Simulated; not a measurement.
Relaxation of a periodic cell of 17 atoms, Mg$_{8}$CO$_{8}$ (host MgO, host structure Fm-3m, interstitial C), to a largest force component of 0.03 eV/Å in at most 60 steps.

All numbers below come from DFT PBE, scalar-relativistic, plane waves, PAW. Settings: PAW set soft_1, cutoff 420 eV, k mesh 3x3x3, gaussian smearing 0.02 eV, spin collinear.

```xyz
17
Lattice="0.0000 4.3360 4.3360 4.3360 0.0000 4.3360 4.3360 4.3360 0.0000" Properties=species:S:1:pos:R:3:forces:R:3
Mg 0.000 0.000 0.000 0.15 -0.02 -0.09
O 2.168 2.168 2.168 0.00 0.01 0.00
Mg 2.168 2.168 0.000 1.97 -2.23 1.83
O 4.336 4.336 2.168 -2.13 1.75 -2.32
Mg 2.168 0.000 2.168 2.46 2.16 -2.58
O 4.336 2.168 4.336 -2.28 -2.70 2.15
Mg 4.336 2.168 2.168 -1.62 -1.89 -1.75
O 6.504 4.336 4.336 2.01 1.58 1.82
Mg 0.000 2.168 2.168 -0.08 0.06 -0.01
O 2.168 4.336 4.336 -0.01 0.00 -0.01
Mg 2.168 4.336 2.168 -0.08 0.06 0.14
O 4.336 6.504 4.336 0.00 0.01 0.00
Mg 2.168 2.168 4.336 0.00 0.13 0.07
O 4.336 4.336 6.504 0.01 0.00 0.01
Mg 4.336 4.336 4.336 -2.90 2.60 2.77
O 6.504 6.504 6.504 2.49 -2.85 -2.63
C 5.420 3.304 3.274 0.03 1.35 0.60
```

**Question.** Where does it end, and by what steps?

**Answer.** It converged. Limits of this set-up: a small cell, in which the defect meets its images, a typed lattice constant that wasn't relaxed here. After 11 steps the energy has fallen by 7.221 eV; C17 moved furthest, 1.34 Å. Parted: Mg3–O8 (2.17 → 2.91 Å), Mg5–O8 (2.17 → 2.91 Å), Mg7–C17 (1.92 → 3.37 Å), O8–Mg15 (2.17 → 2.91 Å). Joined: Mg1–C17 (3.57 → 2.50 Å), Mg11–C17 (3.56 → 2.50 Å), Mg13–C17 (3.54 → 2.50 Å).

| step | energy less start (eV) | largest force component (eV/Å) | accepted |
| --- | --- | --- | --- |
| 0 | 0.0000 | 2.901 | yes |
| 1 | -2.1431 | 2.798 | yes |
| 2 | -3.7045 | 1.826 | yes |
| 3 | -4.1781 | 2.264 | yes |
| 4 | -5.0849 | 1.743 | yes |
| 5 | -5.4788 | 3.340 | yes |
| 6 | -5.9769 | 0.876 | yes |
| 7 | -6.4321 | 0.523 | yes |
| 8 | -6.9589 | 0.330 | yes |
| 9 | -7.2054 | 0.308 | yes |
| 10 | -7.2207 | 0.078 | yes |
| 11 | -7.2210 | 0.003 | yes |

```xyz
17
Lattice="0.0000 4.3360 4.3360 4.3360 0.0000 4.3360 4.3360 4.3360 0.0000" Properties=species:S:1:pos:R:3
Mg 0.031 -0.106 -0.108
O 2.091 2.102 2.100
Mg 2.059 1.995 -0.107
O 4.287 4.237 2.120
Mg 2.059 -0.106 1.993
O 4.287 2.122 4.235
Mg 4.273 2.108 2.106
O 6.962 4.797 4.796
Mg -0.113 2.058 2.056
O 2.087 4.258 4.256
Mg 2.059 4.230 2.201
O 4.267 6.438 4.261
Mg 2.059 2.202 4.228
O 4.267 4.262 6.436
Mg 4.160 4.230 4.229
O 6.402 6.458 6.456
C 6.216 4.051 4.049
```

Whether the end is a true minimum wasn't checked by a vibrational analysis.

Time of the run: 3 min on 4 threads of Arm Neoverse V2, on a shared host, peak memory 1.3 GiB.
